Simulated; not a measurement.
**CH₆BNSi: a spread of methods and bases**

Aim: run CH₆BNSi under a spread of inputs, and see what each costs and gives.

Computed with an electronic-structure code, Gaussian basis. Level: the settings change from run to run.

### 1 The geometry

The geometry comes from an earlier relaxation with PBE0-D4 in a triple-zeta def2 set; it is a stationary point, not always the lowest conformer.

SMILES `B1NC[SiH2]1`, 10 atoms, charge 0, spin multiplicity 1.

Atoms are counted from 1 here; the program's logs count them from 0.

Bond lengths: B1–N2 1.394 Å, B1–Si4 2.015 Å, B1–H5 1.192 Å, N2–C3 1.470 Å, N2–H6 1.013 Å, C3–Si4 1.925 Å, C3–H7 1.094 Å, C3–H8 1.094 Å, Si4–H9 1.490 Å, Si4–H10 1.490 Å. Angles: N2–B1–Si4 87.2°, N2–B1–H5 125.6°, Si4–B1–H5 147.3°, B1–N2–C3 110.8°, B1–N2–H6 128.8°, C3–N2–H6 120.4°, N2–C3–Si4 88.6°, N2–C3–H7 112.6°, N2–C3–H8 112.6°, Si4–C3–H7 116.6°, Si4–C3–H8 116.6°, H7–C3–H8 108.8°, B1–Si4–C3 73.5°, B1–Si4–H9 121.6°, B1–Si4–H10 121.6°, C3–Si4–H9 114.1°, C3–Si4–H10 114.1°, H9–Si4–H10 107.7°.

### 2 SPW92/def2-TZVP

Options: unrestricted orbitals, atoms shaken by 0.15 Å.

in.yaml

```yaml
crystal:
  periodic: [false, false, false]
  atoms:
    - {symbol: B, position_ang: [-1.095277, 0.654829, -0.587082]}
    - {symbol: N, position_ang: [-0.942997, -0.509774, -0.253181]}
    - {symbol: C, position_ang: [0.222212, -0.916529, 0.657392]}
    - {symbol: Si, position_ang: [0.684868, 1.077735, -0.175556]}
    - {symbol: H, position_ang: [-2.107229, 0.871403, -1.142020]}
    - {symbol: H, position_ang: [-1.538471, -1.470763, 0.214616]}
    - {symbol: H, position_ang: [0.867778, -0.771948, 1.527034]}
    - {symbol: H, position_ang: [1.067873, -1.462987, -0.186307]}
    - {symbol: H, position_ang: [1.181376, 2.134305, 0.910629]}
    - {symbol: H, position_ang: [1.649013, 1.099135, -1.350596]}
basis:
  gaussian: {orbitals: def2-TZVP}
magnetization: {spin_polarized: true, initial_magnetization: 0}
hamiltonian: {xc: {name: SPW92}}
output: {forces: true}
```

Run with:

```
$ dft run in.yaml --threads 2 --pin off --events-out ev --progress --plain --max-ram 4352MiB
```

The log of the run (excerpt; [...] marks lines left out):

```text
Functional definition: SPW92
  name "SPW92"
  cite "Dirac, Proc. Camb. Phil. Soc. 26, 376 (1930) doi:10.1017/S0305004100016108"
  cite "Slater, Phys. Rev. 81, 385 (1951) doi:10.1103/PhysRev.81.385"
  cite "Perdew & Wang, Phys. Rev. B 45, 13244 (1992) doi:10.1103/PhysRevB.45.13244"
[...]
1020 factors; their error is unknown
[...]
mean field -11112.92419469 eV, -408.3924315445 hartree, gradient 1.8e-5 eV, S^2 0.000000; 0 other end points of the search recorded, 0 dependent functions left out
[...]
reference -11112.92423733 eV, -408.3924331114 hartree; 19, 19 occupied and 147, 147 virtual orbitals, 1020 factors
Total energy: -11112.92423733 eV, -408.3924331114 hartree
Atom 0 at    -1.095277     0.654829    -0.587082 Å, force    -3.046395     8.638024    -3.718788 eV/Å
Atom 1 at    -0.942997    -0.509774    -0.253181 Å, force    -0.015738   -14.804101     9.303480 eV/Å
Atom 2 at     0.222212    -0.916529     0.657392 Å, force     5.142077     1.117361    -6.729591 eV/Å
Atom 3 at     0.684868     1.077735    -0.175556 Å, force     2.362499     0.412840     1.554057 eV/Å
Atom 4 at    -2.107229     0.871403    -1.142020 Å, force    -0.538409     0.882614    -0.364709 eV/Å
Atom 5 at    -1.538471    -1.470763     0.214616 Å, force     0.406421     3.310628    -3.029357 eV/Å
Atom 6 at     0.867778    -0.771948     1.527034 Å, force    -1.520423     0.286160     1.167152 eV/Å
Atom 7 at     1.067873    -1.462987    -0.186307 Å, force    -2.309596     0.872627     2.425917 eV/Å
Atom 8 at     1.181376     2.134305     0.910629 Å, force    -0.394910    -0.682091    -0.911201 eV/Å
Atom 9 at     1.649013     1.099135    -1.350596 Å, force    -0.085525    -0.034062     0.303040 eV/Å
Dipole moment:    -0.023729    -0.175772     0.156940 e Å
```

Wall time 2.5 s (2 threads of Arm Neoverse V1, shared host).

Largest force 17.485 eV/Å, dipole 1.14 D, ⟨S²⟩ 0.000.

### 3 wPBEh/def2-TZVP

Options: coordinates scaled by 1.12, the search for lower states set to full.

in.yaml

```yaml
crystal:
  periodic: [false, false, false]
  atoms:
    - {symbol: B, position_ang: [-1.298787, 0.574479, -0.626256]}
    - {symbol: N, position_ang: [-1.007986, -0.782494, 0.088251]}
    - {symbol: C, position_ang: [0.568169, -0.870563, 0.557023]}
    - {symbol: Si, position_ang: [0.870114, 1.092821, -0.280820]}
    - {symbol: H, position_ang: [-2.478954, 0.953183, -1.123704]}
    - {symbol: H, position_ang: [-1.717864, -1.641682, 0.298193]}
    - {symbol: H, position_ang: [0.692935, -0.973265, 1.771106]}
    - {symbol: H, position_ang: [1.167918, -1.793598, 0.019979]}
    - {symbol: H, position_ang: [1.327302, 2.247087, 0.834841]}
    - {symbol: H, position_ang: [1.970225, 1.136689, -1.535368]}
basis:
  gaussian: {orbitals: def2-TZVP}
hamiltonian: {xc: {name: wPBEh}}
scf: {lower_state_search: full}
```

Launched as before.

The log of the run (excerpt; [...] marks lines left out):

```text
Functional definition: wPBEh
  name "wPBEh"
  cite "Heyd, Scuseria & Ernzerhof, J. Chem. Phys. 118, 8207 (2003) doi:10.1063/1.1564060"
  cite "Krukau, Vydrov, Izmaylov & Scuseria, J. Chem. Phys. 125, 224106 (2006) doi:10.1063/1.2404663"
  cite "Heyd & Scuseria, J. Chem. Phys. 120, 7274 (2004) doi:10.1063/1.1668634"
  cite "Ernzerhof & Perdew, J. Chem. Phys. 109, 3313 (1998) doi:10.1063/1.476928"
  cite "Perdew, Burke & Ernzerhof, Phys. Rev. Lett. 77, 3865 (1996) doi:10.1103/PhysRevLett.77.3865"
  parent pbe
[...]
1036 factors; their error is unknown
87 factors; integrals over basis functions are off by at most 6.5e-7 eV
[...]
mean field -11170.43896758 eV, -410.5060604630 hartree, gradient 1.8e-5 eV, S^2 0.000000; 0 other end points of the search recorded, 0 dependent functions left out
reference -11170.43901437 eV, -410.5060621825 hartree; 19, 19 occupied and 147, 147 virtual orbitals, 1036 factors
Total energy: -11170.43901437 eV, -410.5060621825 hartree
```

It took 3.4 s on 2 threads of Arm Neoverse V1, shared host; peak memory 0.36 GiB.

### 4 PBE0-DH/cc-pVTZ-DK

in.yaml

```yaml
crystal:
  periodic: [false, false, false]
  atoms:
    - {symbol: B, position_ang: [-1.159632, 0.512928, -0.559158]}
    - {symbol: N, position_ang: [-0.899987, -0.698655, 0.078796]}
    - {symbol: C, position_ang: [0.507294, -0.777289, 0.497342]}
    - {symbol: Si, position_ang: [0.776887, 0.975733, -0.250732]}
    - {symbol: H, position_ang: [-2.213351, 0.851056, -1.003307]}
    - {symbol: H, position_ang: [-1.533807, -1.465788, 0.266244]}
    - {symbol: H, position_ang: [0.618692, -0.868987, 1.581345]}
    - {symbol: H, position_ang: [1.042784, -1.601427, 0.017839]}
    - {symbol: H, position_ang: [1.185091, 2.006327, 0.745394]}
    - {symbol: H, position_ang: [1.759130, 1.014901, -1.370864]}
basis:
  gaussian: {orbitals: cc-pVTZ-DK}
hamiltonian: {xc: {name: PBE0-DH}}
```

Launched as before.

The log of the run (excerpt; [...] marks lines left out):

```text
Functional definition: PBE0-DH
  name "PBE0-DH"
  cite "Brémond & Adamo, J. Chem. Phys. 135, 024106 (2011) doi:10.1063/1.3604569"
  cite "Perdew, Burke & Ernzerhof, Phys. Rev. Lett. 77, 3865 (1996) doi:10.1103/PhysRevLett.77.3865"
[...]
1187 factors; integrals over basis functions are off by at most 1.1e-3 eV
[...]
mean field -11187.49976736 eV, -411.1330332908 hartree, gradient 2.2e-6 eV, S^2 0.000000; 0 other end points of the search recorded, 0 dependent functions left out
8 core orbitals not correlated: weight in the atoms' cores, before any rotation towards them, 1.000 or more for the frozen orbitals, at most 0.000 for the correlated occupied ones
reference -11187.49978812 eV, -411.1330340536 hartree; 11, 11 occupied and 189, 189 virtual orbitals, 1187 factors
second order -20.28362296 eV of doubles, -0.00000000 eV of singles
Total energy: -11190.03524099 eV, -411.2262102280 hartree
Relativity: scalar
```

It took 6 s on 2 threads of Arm Neoverse V1, shared host; peak memory 0.45 GiB.

### 5 B3LYP/def2-TZVPP

Set apart from the defaults: unrestricted orbitals, coordinates scaled by 0.96, D3(BJ) dispersion.

in.yaml

```yaml
crystal:
  periodic: [false, false, false]
  atoms:
    - {symbol: B, position_ang: [-1.113246, 0.492411, -0.536791]}
    - {symbol: N, position_ang: [-0.863988, -0.670709, 0.075644]}
    - {symbol: C, position_ang: [0.487002, -0.746197, 0.477448]}
    - {symbol: Si, position_ang: [0.745812, 0.936704, -0.240702]}
    - {symbol: H, position_ang: [-2.124817, 0.817014, -0.963175]}
    - {symbol: H, position_ang: [-1.472455, -1.407156, 0.255594]}
    - {symbol: H, position_ang: [0.593945, -0.834227, 1.518091]}
    - {symbol: H, position_ang: [1.001072, -1.537370, 0.017125]}
    - {symbol: H, position_ang: [1.137687, 1.926074, 0.715578]}
    - {symbol: H, position_ang: [1.688764, 0.974305, -1.316030]}
basis:
  gaussian: {orbitals: def2-TZVPP}
magnetization: {spin_polarized: true, initial_magnetization: 0}
hamiltonian: {xc: {name: B3LYP}, dispersion: d3bj}
```

Same command.

The log of the run (excerpt; [...] marks lines left out):

```text
Functional definition: B3LYP
  name "B3LYP"
  cite "Stephens, Devlin, Chabalowski & Frisch, J. Phys. Chem. 98, 11623 (1994) doi:10.1021/j100096a001"
  cite "Becke, Phys. Rev. A 38, 3098 (1988) doi:10.1103/PhysRevA.38.3098"
  cite "Lee, Yang & Parr, Phys. Rev. B 37, 785 (1988) doi:10.1103/PhysRevB.37.785"
  cite "Vosko, Wilk & Nusair, Can. J. Phys. 58, 1200 (1980) doi:10.1139/p80-159"
[...]
1149 factors; their error is unknown
[...]
mean field -11180.37997816 eV, -410.8713858637 hartree, gradient 1.3e-5 eV, S^2 0.000000; 0 other end points of the search recorded, 0 dependent functions left out
reference -11180.38024858 eV, -410.8713958016 hartree; 19, 19 occupied and 200, 200 virtual orbitals, 1149 factors
Total energy: -11180.74837354 eV, -410.8849241440 hartree
```

It took 7 s on 2 threads of Arm Neoverse V1, shared host; peak memory 0.6 GiB.

⟨S²⟩ 0.000.

### 6 wB97M-V/x2c-TZVPPall

This run has relativity set to scalar, high accuracy.

in.yaml

```yaml
crystal:
  periodic: [false, false, false]
  atoms:
    - {symbol: B, position_ang: [-1.159632, 0.512928, -0.559158]}
    - {symbol: N, position_ang: [-0.899987, -0.698655, 0.078796]}
    - {symbol: C, position_ang: [0.507294, -0.777289, 0.497342]}
    - {symbol: Si, position_ang: [0.776887, 0.975733, -0.250732]}
    - {symbol: H, position_ang: [-2.213351, 0.851056, -1.003307]}
    - {symbol: H, position_ang: [-1.533807, -1.465788, 0.266244]}
    - {symbol: H, position_ang: [0.618692, -0.868987, 1.581345]}
    - {symbol: H, position_ang: [1.042784, -1.601427, 0.017839]}
    - {symbol: H, position_ang: [1.185091, 2.006327, 0.745394]}
    - {symbol: H, position_ang: [1.759130, 1.014901, -1.370864]}
basis:
  gaussian: {orbitals: x2c-TZVPPall}
hamiltonian: {xc: {name: wB97M-V}, pseudopotentials: {relativity: scalar}}
accuracy: high
output: {forces: true}
```

Launched as before.

The log of the run (excerpt; [...] marks lines left out):

```text
Functional definition: wB97M-V
  name "wB97M-V"
  cite "Mardirossian & Head-Gordon, J. Chem. Phys. 144, 214110 (2016) doi:10.1063/1.4952647"
  cite "Becke, J. Chem. Phys. 107, 8554 (1997) doi:10.1063/1.475007"
  cite "Vydrov & Van Voorhis, J. Chem. Phys. 133, 244103 (2010) doi:10.1063/1.3521275"
  # Of w^i u^j: cxij and so on, Table III.
[...]
  gx(w, u) = 1 - cx + cx01*u + cx10*w
  gss(w, u) = css00 + css04*u^4 + css10*w + css20*w^2 + css43*w^4*u^3
  gos(w, u) = cos00 + cos10*w + (cos20 + cos21*u)*w^2 + (cos60 + cos61*u)*w^6
[...]
      + integral(e_c_pw_mod_opposite_spin*gos(b97_w_opposite, b97_u_opposite)) + vv10(b, c)
3843 factors; integrals over basis functions are off by at most 5.7e-9 eV
485 factors; integrals over basis functions are off by at most 1.7e-9 eV
[...]
Relativity: scalar
Atom 0 at    -1.159632     0.512928    -0.559158 Å, force    -0.084138     0.080523    -0.060573 eV/Å
Atom 1 at    -0.899987    -0.698655     0.078796 Å, force    -0.284777    -0.094382    -0.032994 eV/Å
Atom 2 at     0.507294    -0.777289     0.497342 Å, force     0.317475    -0.042651     0.106220 eV/Å
Atom 3 at     0.776887     0.975733    -0.250732 Å, force     0.102842     0.077500    -0.008483 eV/Å
Atom 4 at    -2.213351     0.851056    -1.003307 Å, force     0.129015    -0.050679     0.058684 eV/Å
Atom 5 at    -1.533807    -1.465788     0.266244 Å, force     0.046442     0.076209    -0.023096 eV/Å
Atom 6 at     0.618692    -0.868987     1.581345 Å, force    -0.016044     0.006755    -0.101429 eV/Å
Atom 7 at     1.042784    -1.601427     0.017839 Å, force    -0.055411     0.074789     0.043777 eV/Å
Atom 8 at     1.185091     2.006327     0.745394 Å, force    -0.043247    -0.123481    -0.117857 eV/Å
Atom 9 at     1.759130     1.014901    -1.370864 Å, force    -0.112157    -0.004582     0.135751 eV/Å
Dipole moment:    -0.045550    -0.322951     0.138933 e Å
```

Wall time 91 s (2 threads of Arm Neoverse V1, shared host); peak memory 1.8 GiB.

Largest force 0.337 eV/Å, dipole 1.70 D.

(Continued in part 2 of 2.)
